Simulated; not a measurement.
# BN: altered inputs and their outcomes, part 2 of 3

This session on BN sets out to alter the input in ways that users do by mistake, and trace each outcome to its cause.

DFT PBE, scalar-relativistic, plane waves, PAW.

The input of step 2, to which the differences refer:

```yaml
crystal:
  lattice:
    - [0.0, 3.49531583, 2.16609124]
    - [1.2516321, 0.0, 2.16609124]
    - [1.2516321, 3.49531583, 0.0]
  atoms:
    - { symbol: B, position: [4.865e-05, 4.865e-05, 0.99995135] }
    - { symbol: "N", position: [0.66665134, 0.66665134, 0.33334866] }
basis:
  ecutwfc: 420
kpoints:
  mp_grid: { grid: [12, 12, 12] }
hamiltonian:
  xc: pbe
scf:
  occupations: { method: gaussian, width: 0.02 }
output:
  forces: true
  stress: true
  eigenvalues: true
  populations: true
  write_density: true
  write_potential: true
  elf: true
  volumetric_format: npy
```

**4. The cure for trial 1**

input.yaml

```yaml
crystal:
  lattice:
    - [0.0, 3.49531583, 2.16609124]
    - [1.2516321, 0.0, 2.16609124]
    - [1.2516321, 3.49531583, 0.0]
  atoms:
    - { symbol: B, position: [-0.0206537602, 0.0576969696, 0.9956873385] }
    - { symbol: "N", position: [0.6024785171, 0.7440834184, 0.3921527808] }
basis:
  ecutwfc: 420
kpoints:
  mp_grid: { grid: [10, 10, 10] }
hamiltonian:
  xc: pbe
scf:
  occupations: { method: gaussian, width: 0.02 }
output:
  forces: true
  stress: true
  eigenvalues: true
relax:
  adjacent_minimum: "off"
  f_tol: 0.005
  max_steps: 100
  cell: { stress_tol: 0.05 }
```

Started as:

```bash
dft run input.yaml --threads 1 --pin off --max-ram 2560MiB --backend cpu --events-out ev --progress --plain --runs-dir out
```

The log of the run:

```text
Warning: RAYON_NUM_THREADS=1 ignored (pool sized by the plan → 1); use --threads N
Engine: dft, aarch64-unknown-linux-gnu
Pseudopotentials: kind: paw
Pseudopotential: B, paw, valence charge 3, recommended cutoff 420 eV (normal), B.paw
Pseudopotential: N, paw, valence charge 5, recommended cutoff 420 eV (normal), N.paw
Functional definition: PBE
  parameter kappa = 0.804
  parameter beta = 0.06672455060314922
  exchange = pbe_x(kappa = kappa, mu = beta*pi^2/3)
  correlation = pbe_c(beta = beta)
Crystal: 2 atoms, lattice volume = 18.953 Å³
Basis set: ecut = 420 eV, 365 PW (Γ), exchange–correlation on 60×36×50 points (8 copies of the dense FFT grid, shifted against one another)
Bands: 8, of which v1, the nominal top of the filled ones, is band 4 counted from 1 (3 counted from 0)
Symmetry: 1 space group operations
Space group: P1 (ITA 1), of the structure as read, at distance tolerance 2.7e-5 Å
k-points: 504 of 1000 (time reversal used)
Non-local potential: B, projectors of the file, l = 0: 2, l = 1: 2, l = 2: 1
Non-local potential: N, projectors of the file, l = 0: 2, l = 1: 2, l = 2: 1
PAW form: soft (Blöchl's): semilocal exchange-correlation on the pseudo side does not see the compensation charge
PAW one-centre angular grid: B, 110 points (default); XC on 64 Gauss nodes
PAW one-centre angular grid: N, 110 points (default); XC on 64 Gauss nodes
Initial density: superposition of atomic densities (neutral atoms: chi_scale 0, normalization atom), corrected by the library's trained network
Initial wavefunctions: pseudopotential atomic-orbital guess
Functional: x = pbe(κ = 0.804, μ = 0.2195149727645171), c = pbe(β = 0.06672455060314922)
SCF iter   1: F=—  HF=-542.071487 eV  |F-HF|=—  |Δ(HF+E_count)|=         —  Δρ=2.10e-3  dr2=2.30e-4  ethr=1.77e-3  ⟨swp⟩=4.9  Hψ=27463  notcnv=0
preconditioner: auto → none  [insulator: Δε(μ)=3.892 eV  Ē_g=18.379 eV  σ=0.020 eV  W_gap=1.00  n_scr=2 (ndim 8)  ℏωp=24.1 eV  f_vac=0.045  D(μ)=0.00/eV (n_scr^D=0)  ε∞_Penn≈2.7]
SCF iter   2: F=—  HF=-542.072687 eV  |F-HF|=—  |Δ(HF+E_count)|=   1.20e-3  Δρ=1.04e-3  dr2=4.88e-5  ethr=2.88e-6  ⟨swp⟩=2.0  Hψ=12094  notcnv=0
SCF iter   3: F=—  HF=-542.072978 eV  |F-HF|=—  |Δ(HF+E_count)|=   2.91e-4  Δρ=1.71e-4  dr2=2.48e-6  ethr=6.10e-7  ⟨swp⟩=2.0  Hψ=7602  notcnv=0
SCF iter   4: F=—  HF=-542.072983 eV  |F-HF|=—  |Δ(HF+E_count)|=   4.67e-6  Δρ=6.19e-5  dr2=3.60e-7  ethr=3.11e-8  ⟨swp⟩=2.3  Hψ=5965  notcnv=0
iter 5 did not close the SCF: its close was put off for the readings that it lacked (scf_convergence_deferred on its scf_iter line)
SCF iter   5: F=-542.072983 eV  HF=-542.072983 eV  |F-HF|=1.24e-8  |Δ(HF+E_count)|=   1.86e-8  Δρ=2.66e-5  dr2=5.51e-8  ethr=4.51e-9  ⟨swp⟩=2.8  Hψ=6498  notcnv=0
SCF iter   6: F=-542.072983 eV  HF=-542.072983 eV  |F-HF|=4.60e-10  |Δ(HF+E_count)|=   2.45e-8  Δρ=2.11e-6  dr2=5.87e-10  ethr=6.89e-10  ⟨swp⟩=2.3  Hψ=14723  notcnv=0
SCF 1 converged in 6 iterations: F = -542.072983 eV  dr2 = 5.87e-10
relax step   1: F+E_penalty+E_count = -542.07298266 eV  Δ(F+E_penalty+E_count) = +0.000e0 eV  max|allowed force component| = 5.046e0 eV/Å  Δτ_max = 0.0000 Å  P = +8.412 GPa  Ω = 18.953 Å³  (6 SCF iters, dr2 threshold 1.00e-7 eV, accepted)
Crystal: 2 atoms, lattice volume = 19.744 Å³
Basis set: ecut = 420 eV, 383 PW (Γ), exchange–correlation on 60×36×50 points (8 copies of the dense FFT grid, shifted against one another)
Initial density: handed on by an earlier stage of this run
Initial wavefunctions: those handed on with the density
iter 1 solved again at ethr=5.52e-4 eV; its pass at ethr=3.10e-3 eV (dr2=4.42e-2 eV) is discarded
SCF iter   1: F=—  HF=-542.326131 eV  |F-HF|=—  |Δ(HF+E_count)|=         —  Δρ=1.58e-2  dr2=4.30e-2  ethr=5.52e-4  ⟨swp⟩=1.0  Hψ=40027  notcnv=0
preconditioner: auto → none  [insulator: Δε(μ)=4.049 eV  Ē_g=18.086 eV  σ=0.020 eV  W_gap=1.00  n_scr=2 (ndim 8)  ℏωp=23.6 eV  f_vac=0.105  D(μ)=0.00/eV (n_scr^D=0)  ε∞_Penn≈2.7]
SCF iter   2: F=—  HF=-542.311345 eV  |F-HF|=—  |Δ(HF+E_count)|=   1.48e-2  Δρ=5.68e-3  dr2=3.63e-3  ethr=5.38e-4  ⟨swp⟩=3.0  Hψ=7905  notcnv=0
SCF iter   3: F=—  HF=-542.310831 eV  |F-HF|=—  |Δ(HF+E_count)|=   5.15e-4  Δρ=2.02e-3  dr2=6.06e-4  ethr=4.53e-5  ⟨swp⟩=2.2  Hψ=7645  notcnv=0
SCF iter   4: F=—  HF=-542.310779 eV  |F-HF|=—  |Δ(HF+E_count)|=   5.14e-5  Δρ=6.56e-4  dr2=2.81e-5  ethr=7.58e-6  ⟨swp⟩=2.6  Hψ=6883  notcnv=0
SCF iter   5: F=—  HF=-542.310805 eV  |F-HF|=—  |Δ(HF+E_count)|=   2.56e-5  Δρ=1.01e-4  dr2=9.90e-7  ethr=3.51e-7  ⟨swp⟩=2.3  Hψ=5860  notcnv=0
SCF iter   6: F=-542.310806 eV  HF=-542.310806 eV  |F-HF|=1.58e-8  |Δ(HF+E_count)|=   9.33e-7  Δρ=1.17e-5  dr2=1.23e-8  ethr=2.50e-9  ⟨swp⟩=5.8  Hψ=20749  notcnv=0
SCF 2 converged in 6 iterations: F = -542.310806 eV  dr2 = 1.23e-8
relax step   2: F+E_penalty+E_count = -542.31080596 eV  Δ(F+E_penalty+E_count) = -2.378e-1 eV  max|allowed force component| = 2.643e0 eV/Å  Δτ_max = 0.0540 Å  P = -0.329 GPa  Ω = 19.744 Å³  energy of the carried Pulay correction = -2.875e-3 eV  (6 SCF iters, dr2 threshold 2.00e-7 eV, accepted)
Crystal: 2 atoms, lattice volume = 20.153 Å³
Basis set: ecut = 420 eV, 397 PW (Γ), exchange–correlation on 60×36×50 points (8 copies of the dense FFT grid, shifted against one another)
iter 1 solved again at ethr=2.88e-4 eV; its pass at ethr=3.10e-3 eV (dr2=2.31e-2 eV) is discarded
SCF iter   1: F=—  HF=-542.415232 eV  |F-HF|=—  |Δ(HF+E_count)|=         —  Δρ=1.25e-2  dr2=2.24e-2  ethr=2.88e-4  ⟨swp⟩=1.0  Hψ=39890  notcnv=0
preconditioner: auto → none  [insulator: Δε(μ)=4.057 eV  Ē_g=18.133 eV  σ=0.020 eV  W_gap=1.00  n_scr=2 (ndim 8)  ℏωp=23.4 eV  f_vac=0.126  D(μ)=0.00/eV (n_scr^D=0)  ε∞_Penn≈2.7]
SCF iter   2: F=—  HF=-542.407335 eV  |F-HF|=—  |Δ(HF+E_count)|=   7.90e-3  Δρ=4.51e-3  dr2=2.34e-3  ethr=2.80e-4  ⟨swp⟩=3.0  Hψ=7858  notcnv=0
SCF iter   3: F=—  HF=-542.406940 eV  |F-HF|=—  |Δ(HF+E_count)|=   3.95e-4  Δρ=1.26e-3  dr2=2.24e-4  ethr=2.92e-5  ⟨swp⟩=2.5  Hψ=7750  notcnv=0
SCF iter   4: F=—  HF=-542.406907 eV  |F-HF|=—  |Δ(HF+E_count)|=   3.34e-5  Δρ=4.46e-4  dr2=1.40e-5  ethr=2.79e-6  ⟨swp⟩=2.4  Hψ=6098  notcnv=0
SCF iter   5: F=—  HF=-542.406913 eV  |F-HF|=—  |Δ(HF+E_count)|=   6.59e-6  Δρ=6.49e-5  dr2=3.02e-7  ethr=1.76e-7  ⟨swp⟩=2.0  Hψ=5980  notcnv=0
SCF iter   6: F=-542.406914 eV  HF=-542.406914 eV  |F-HF|=1.85e-9  |Δ(HF+E_count)|=   3.38e-7  Δρ=6.48e-6  dr2=5.57e-9  ethr=2.50e-9  ⟨swp⟩=5.0  Hψ=20059  notcnv=0
SCF 3 converged in 6 iterations: F = -542.406914 eV  dr2 = 5.57e-9
relax step   3: F+E_penalty+E_count = -542.40691362 eV  Δ(F+E_penalty+E_count) = -9.611e-2 eV  max|allowed force component| = 5.956e-1 eV/Å  Δτ_max = 0.0243 Å  P = -1.726 GPa  Ω = 20.153 Å³  energy of the carried Pulay correction = -4.315e-3 eV  (6 SCF iters, dr2 threshold 2.00e-7 eV, accepted)
[... from here on, the SCF cycles and remarks between the steps are left out ...]
relax step   4: F+E_penalty+E_count = -542.41723602 eV  Δ(F+E_penalty+E_count) = -1.032e-2 eV  max|allowed force component| = 7.918e-3 eV/Å  Δτ_max = 0.0123 Å  P = +0.349 GPa  Ω = 19.926 Å³  energy of the carried Pulay correction = -3.520e-3 eV  (5 SCF iters, dr2 threshold 2.00e-7 eV, accepted)
relax step   5: F+E_penalty+E_count = -542.41700282 eV  Δ(F+E_penalty+E_count) = +2.332e-4 eV  max|allowed force component| = 4.114e-4 eV/Å  Δτ_max = 0.0003 Å  P = +0.014 GPa  Ω = 20.056 Å³  energy of the carried Pulay correction = -3.976e-3 eV  (5 SCF iters, dr2 threshold 2.00e-7 eV, accepted)
relax step   6: F+E_penalty+E_count = -542.41697180 eV  Δ(F+E_penalty+E_count) = +3.102e-5 eV  max|allowed force component| = 2.367e-5 eV/Å  Δτ_max = 0.0000 Å  P = +0.000 GPa  Ω = 20.069 Å³  energy of the carried Pulay correction = -4.023e-3 eV  (4 SCF iters, dr2 threshold 8.62e-9 eV, accepted)
relax step   7: F+E_penalty+E_count = -542.42365863 eV  Δ(F+E_penalty+E_count) = -6.687e-3 eV  max|allowed force component| = 5.220e-5 eV/Å  Δτ_max = 0.0000 Å  P = +0.435 GPa  Ω = 20.069 Å³  stress off target by 9.08e-1 GPa  SCF on the basis re-selected at this cell (its energy is not comparable with the rows above)  (6 SCF iters)
relax step   8: F+E_penalty+E_count = -542.42382619 eV  Δ(F+E_penalty+E_count) = -1.676e-4 eV  max|allowed force component| = 2.380e-4 eV/Å  Δτ_max = 0.0000 Å  P = +0.246 GPa  Ω = 20.491 Å³  energy of the carried Pulay correction = -1.668e-3 eV  (5 SCF iters, dr2 threshold 2.00e-7 eV, accepted)
relax step   9: F+E_penalty+E_count = -542.42233484 eV  Δ(F+E_penalty+E_count) = +1.491e-3 eV  max|allowed force component| = 4.658e-4 eV/Å  Δτ_max = 0.0000 Å  P = -0.020 GPa  Ω = 20.999 Å³  energy of the carried Pulay correction = -3.910e-3 eV  (5 SCF iters, dr2 threshold 2.00e-7 eV, accepted)
relax step  10: F+E_penalty+E_count = -542.42748741 eV  Δ(F+E_penalty+E_count) = -5.153e-3 eV  max|allowed force component| = 4.907e-4 eV/Å  Δτ_max = 0.0000 Å  P = +0.143 GPa  Ω = 20.999 Å³  stress off target by 4.60e-1 GPa  SCF on the basis re-selected at this cell (its energy is not comparable with the rows above)  (6 SCF iters)
relax step  11: F+E_penalty+E_count = -542.42668313 eV  Δ(F+E_penalty+E_count) = +8.043e-4 eV  max|allowed force component| = 1.611e-3 eV/Å  Δτ_max = 0.0001 Å  P = +0.090 GPa  Ω = 21.441 Å³  energy of the carried Pulay correction = -1.674e-3 eV  (5 SCF iters, dr2 threshold 2.00e-7 eV, accepted)
relax step  12: F+E_penalty+E_count = -542.42576199 eV  Δ(F+E_penalty+E_count) = +9.211e-4 eV  max|allowed force component| = 1.165e-3 eV/Å  Δτ_max = 0.0001 Å  P = +0.009 GPa  Ω = 21.689 Å³  energy of the carried Pulay correction = -2.714e-3 eV  (5 SCF iters, dr2 threshold 6.71e-8 eV, accepted)
relax step  13: F+E_penalty+E_count = -542.42900306 eV  Δ(F+E_penalty+E_count) = -3.241e-3 eV  max|allowed force component| = 1.178e-3 eV/Å  Δτ_max = 0.0000 Å  P = +0.074 GPa  Ω = 21.689 Å³  stress off target by 2.56e-1 GPa  SCF on the basis re-selected at this cell (its energy is not comparable with the rows above)  (5 SCF iters)
relax step  14: F+E_penalty+E_count = -542.42807334 eV  Δ(F+E_penalty+E_count) = +9.297e-4 eV  max|allowed force component| = 2.012e-3 eV/Å  Δτ_max = 0.0001 Å  P = +0.007 GPa  Ω = 22.048 Å³  energy of the carried Pulay correction = -1.292e-3 eV  (5 SCF iters, dr2 threshold 1.64e-7 eV, accepted)
relax step  15: F+E_penalty+E_count = -542.42762447 eV  Δ(F+E_penalty+E_count) = +4.489e-4 eV  max|allowed force component| = 1.211e-3 eV/Å  Δτ_max = 0.0001 Å  P = -0.007 GPa  Ω = 22.170 Å³  energy of the carried Pulay correction = -1.764e-3 eV  (5 SCF iters, dr2 threshold 1.07e-8 eV, accepted)
relax step  16: F+E_penalty+E_count = -542.42963300 eV  Δ(F+E_penalty+E_count) = -2.009e-3 eV  max|allowed force component| = 1.195e-3 eV/Å  Δτ_max = 0.0000 Å  P = +0.032 GPa  Ω = 22.170 Å³  stress off target by 1.60e-1 GPa  SCF on the basis re-selected at this cell (its energy is not comparable with the rows above)  (5 SCF iters)
relax step  17: F+E_penalty+E_count = -542.42881463 eV  Δ(F+E_penalty+E_count) = +8.184e-4 eV  max|allowed force component| = 3.243e-3 eV/Å  Δτ_max = 0.0001 Å  P = +0.009 GPa  Ω = 22.452 Å³  energy of the carried Pulay correction = -9.876e-4 eV  (5 SCF iters, dr2 threshold 6.41e-8 eV, accepted)
relax step  18: F+E_penalty+E_count = -542.42858363 eV  Δ(F+E_penalty+E_count) = +2.310e-4 eV  max|allowed force component| = 1.566e-3 eV/Å  Δτ_max = 0.0002 Å  P = +0.001 GPa  Ω = 22.517 Å³  energy of the carried Pulay correction = -1.225e-3 eV  (6 SCF iters, accepted)
relax step  19: F+E_penalty+E_count = -542.42991305 eV  Δ(F+E_penalty+E_count) = -1.329e-3 eV  max|allowed force component| = 1.559e-3 eV/Å  Δτ_max = 0.0000 Å  P = +0.026 GPa  Ω = 22.517 Å³  stress off target by 1.07e-1 GPa  SCF on the basis re-selected at this cell (its energy is not comparable with the rows above)  (5 SCF iters)
relax step  20: F+E_penalty+E_count = -542.42921165 eV  Δ(F+E_penalty+E_count) = +7.014e-4 eV  max|allowed force component| = 4.875e-3 eV/Å  Δτ_max = 0.0002 Å  P = +0.003 GPa  Ω = 22.746 Å³  energy of the carried Pulay correction = -7.867e-4 eV  (5 SCF iters, dr2 threshold 2.87e-8 eV, accepted)
relax step  21: F+E_penalty+E_count = -542.42911204 eV  Δ(F+E_penalty+E_count) = +9.961e-5 eV  max|allowed force component| = 1.369e-3 eV/Å  Δτ_max = 0.0002 Å  P = -0.000 GPa  Ω = 22.775 Å³  energy of the carried Pulay correction = -8.881e-4 eV  (6 SCF iters, accepted)
relax step  22: F+E_penalty+E_count = -542.43005708 eV  Δ(F+E_penalty+E_count) = -9.450e-4 eV  max|allowed force component| = 1.381e-3 eV/Å  Δτ_max = 0.0000 Å  P = +0.017 GPa  Ω = 22.775 Å³  stress off target by 7.44e-2 GPa  SCF on the basis re-selected at this cell (its energy is not comparable with the rows above)  (5 SCF iters)
relax step  23: F+E_penalty+E_count = -542.42949106 eV  Δ(F+E_penalty+E_count) = +5.660e-4 eV  max|allowed force component| = 1.312e-3 eV/Å  Δτ_max = 0.0001 Å  P = +0.001 GPa  Ω = 22.957 Å³  energy of the carried Pulay correction = -6.113e-4 eV  (5 SCF iters, dr2 threshold 1.38e-8 eV, accepted)
relax step  24: F+E_penalty+E_count = -542.43014568 eV  Δ(F+E_penalty+E_count) = -6.546e-4 eV  max|allowed force component| = 1.289e-3 eV/Å  Δτ_max = 0.0000 Å  P = +0.013 GPa  Ω = 22.957 Å³  stress off target by 5.57e-2 GPa  SCF on the basis re-selected at this cell (its energy is not comparable with the rows above)  (5 SCF iters)
relax step  25: F+E_penalty+E_count = -542.42969273 eV  Δ(F+E_penalty+E_count) = +4.529e-4 eV  max|allowed force component| = 1.431e-4 eV/Å  Δτ_max = 0.0000 Å  P = +0.001 GPa  Ω = 23.101 Å³  energy of the carried Pulay correction = -4.798e-4 eV  (5 SCF iters, dr2 threshold 7.75e-9 eV, accepted)
iter 1 solved again at ethr=7.42e-8 eV; its pass at ethr=3.10e-3 eV (dr2=5.93e-6 eV) is discarded
SCF iter   1: F=—  HF=-542.430195 eV  |F-HF|=—  |Δ(HF+E_count)|=         —  Δρ=4.55e-5  dr2=6.29e-8  ethr=7.42e-8  ⟨swp⟩=3.0  Hψ=40901  notcnv=0
preconditioner: auto → none  [insulator: Δε(μ)=4.484 eV  Ē_g=17.859 eV  σ=0.020 eV  W_gap=1.00  n_scr=2 (ndim 8)  ℏωp=21.9 eV  f_vac=0.237  D(μ)=0.00/eV (n_scr^D=0)  ε∞_Penn≈2.5]
SCF iter   2: F=—  HF=-542.430195 eV  |F-HF|=—  |Δ(HF+E_count)|=   3.29e-8  Δρ=2.22e-5  dr2=1.49e-8  ethr=7.86e-10  ⟨swp⟩=2.0  Hψ=6042  notcnv=0
SCF iter   3: F=—  HF=-542.430195 eV  |F-HF|=—  |Δ(HF+E_count)|=   2.76e-7  Δρ=7.56e-6  dr2=3.90e-9  ethr=1.86e-10  ⟨swp⟩=2.2  Hψ=5691  notcnv=0
SCF iter   4: F=—  HF=-542.430195 eV  |F-HF|=—  |Δ(HF+E_count)|=   2.38e-8  Δρ=8.24e-7  dr2=4.34e-11  ethr=4.87e-11  ⟨swp⟩=2.0  Hψ=5995  notcnv=0
SCF iter   5: F=-542.430195 eV  HF=-542.430195 eV  |F-HF|=9.09e-13  |Δ(HF+E_count)|=  1.43e-10  Δρ=8.15e-8  dr2=1.10e-12  ethr=1.00e-12  ⟨swp⟩=5.6  Hψ=14704  notcnv=0
SCF 26 converged in 5 iterations: F = -542.430195 eV  dr2 = 1.10e-12
relax step  26: F+E_penalty+E_count = -542.43019531 eV  Δ(F+E_penalty+E_count) = -5.026e-4 eV  max|allowed force component| = 9.011e-5 eV/Å  Δτ_max = 0.0000 Å  P = +0.010 GPa  Ω = 23.101 Å³  stress off target by 4.14e-2 GPa  SCF on the basis re-selected at this cell (its energy is not comparable with the rows above)  (5 SCF iters)
basis re-selected at this cell: Δ(F+E_penalty+E_count) = -5.026e-4 eV, ΔP = +0.009 GPa vs the last step (what re-selecting the basis moved, of the pressure what is left beyond the Pulay correction that the steps carried, after the strain that the cell walked since its last selection, with what the two solves' SCF thresholds leave and, on support functions, any second-order correction that the steps lacked; it is no measure of the basis error at this ecutwfc). This SCF's stress stands 4.14e-2 GPa from its target on what of the cell is left free (relax.cell.stress_tol is 5.00e-2 GPa) and its largest allowed force component is 9.01e-5 eV/Å (relax.f_tol is 5.00e-3 eV/Å): within both
SCF converged after 5 iterations
Free energy (F): -542.430195 eV
Harris-Foulkes:  -542.430195 eV  (|F-HF|=9.09e-13)
Internal energy: -542.430195 eV  (E = F + TS)
E sigma→0 (E₀):  -542.430195 eV
Fermi energy:    4.573570 eV
--- Per-component energies (eV) ---
  E_band       = -37.302442
  E_kinetic    = 182.756725
  E_local      = -487.420057  (includes V_loc(G=0)·N_el)
  E_nonlocal   = 57.706134
  E_hartree    = 173.269330
  E_xc         = -92.002756
  E_vxc        = -114.110736  (∫ρ·V_xc dr)
  E_paw        = -206.756132  (= ΣΔE_a)
  E_vpaw       = -22.773256  (= ΣTr[D̂ρ^β])
  E_aug_tail   = 0.000100  (compensation charges beyond the density's cutoff)
  E_ewald      = -169.983540
  E_smearing   = -0.000000  (= −TS)
  E_closure    = -0.000000  (closes the sum)
  Σ components = -542.430195   (vs F -542.430195, Δ=0.00e0)
--- Forces (eV/Å), atoms counted from 1 ---
  atom   1  B      0.00002624     0.00009041     0.00002562
  atom   2  N     -0.00002620    -0.00008980    -0.00002561
  max |Σ_I F_I| component: 6.17e-7 eV/Å
--- Stress (GPa, compression-positive) ---
       -0.005770       0.000202      -0.000132
        0.000202       0.041392      -0.000931
       -0.000132      -0.000935      -0.006867
  P = ⅓ Tr σ = 0.0096 GPa (0.096 kbar)
--- Band table (eV; the first three rows and the last of 504) ---
  k-point 0: bands = ["-15.1788", "-2.4660", "1.0998", "1.1001", "6.8157", "13.9841", "13.9953", "14.7549"]
  k-point 1: bands = ["-14.9869", "-2.2298", "0.3108", "0.7406", "7.2074", "13.8505", "14.2124", "14.8188"]
  k-point 2: bands = ["-14.4278", "-1.5711", "-1.5176", "-0.0700", "8.2651", "12.6988", "13.5651", "16.9982"]
  k-point 503: bands = ["-12.1062", "-6.4021", "-1.6746", "1.5479", "7.2118", "12.1528", "15.1320", "16.4869"]
--- Relaxed structure (18 steps of the walk, 18 accepted, 8 SCFs on fresh bases) ---
  F+E_penalty+E_count = -542.43019531 eV   max|allowed force component| = 9.011e-5 eV/Å   (the final SCF, on the basis selected at the relaxed cell)
  cell:  # Å, volume = 23.1011 Å³
    - [-0.00041937168908109745, 4.221468597067987, 2.166665047041724]
    - [1.2561256800283473, -0.005592505069329356, 2.1754470743538774]
    - [1.2557064942850888, 4.2267608244368, -0.008782134757194035]
  atoms:
    - { symbol: B, position: [-0.042413268711366074, 0.06756461839638078, 1.0272453795053709] }
    - { symbol: N, position: [0.6242380256113659, 0.7342157696036193, 0.3605947397946292] }
```

Run time: 6.3 min. Hardware: 1 thread of Arm Neoverse V1, shared host; peak memory 0.44 GiB.

Step by step:

```
step  E - E(step 1) (eV/cell)  largest force component (eV/Å)  pressure (GPa)  volume (Å³)
   1                   0.0000                          5.0457            8.41        18.95
   2                  -0.2378                          2.6427           -0.33        19.74
   3                  -0.3339                          0.5956           -1.73        20.15
   4                  -0.3443                          0.0079            0.35        19.93
   5                  -0.3440                          0.0004            0.01        20.06
   6                  -0.3440                          0.0000            0.00        20.07
   7                  -0.3507                          0.0001            0.43        20.07
   8                  -0.3508                          0.0002            0.25        20.49
   9                  -0.3494                          0.0005           -0.02        21.00
  10                  -0.3545                          0.0005            0.14        21.00
  11                  -0.3537                          0.0016            0.09        21.44
  12                  -0.3528                          0.0012            0.01        21.69
  13                  -0.3560                          0.0012            0.07        21.69
  14                  -0.3551                          0.0020            0.01        22.05
  15                  -0.3546                          0.0012           -0.01        22.17
  16                  -0.3566                          0.0012            0.03        22.17
  17                  -0.3558                          0.0032            0.01        22.45
  18                  -0.3556                          0.0016            0.00        22.52
  19                  -0.3569                          0.0016            0.03        22.52
  20                  -0.3562                          0.0049            0.00        22.75
  21                  -0.3561                          0.0014            0.00        22.77
  22                  -0.3571                          0.0014            0.02        22.77
  23                  -0.3565                          0.0013            0.00        22.96
  24                  -0.3572                          0.0013            0.01        22.96
  25                  -0.3567                          0.0001            0.00        23.10
  26                  -0.3572                          0.0001            0.01        23.10
```

Step 1 is the start. Steps 7, 10, 13, 16, 19, 22, 24, 26 each repeat the geometry before them on a plane-wave basis chosen anew, so the energy can jump there without any move. The walk judges its steps with a correction for the finite basis (Pulay term) that this column leaves out, so accepted steps can climb here and lower ones be refused.

|  | before | after | change |
| --- | --- | --- | --- |
| a (Å) | 4.112 | 4.745 | +15.4 % |
| b (Å) | 2.502 | 2.512 | +0.4 % |
| c (Å) | 3.713 | 4.409 | +18.8 % |
| α (°) | 80.29 | 82.04 | +2.2 % |
| β (°) | 36.85 | 31.58 | -14.3 % |
| γ (°) | 62.86 | 66.83 | +6.3 % |
| volume (Å³/atom) | 9.48 | 11.55 | +21.9 % |
| shortest distance (Å) | 1.331 | 1.450 | +9.0 % |
| space group (0.01 Å) | P1 | Cm | changed |

The end holds layers, chains or molecules that no bond joins, and this functional has no dispersion term, so the space between them comes out too large.

This run gives -271.2151 eV/atom at zero smearing, volume 11.55 Å³/atom and a gap of 4.48 eV on the mesh.

(Continued in part 3 of 3.)
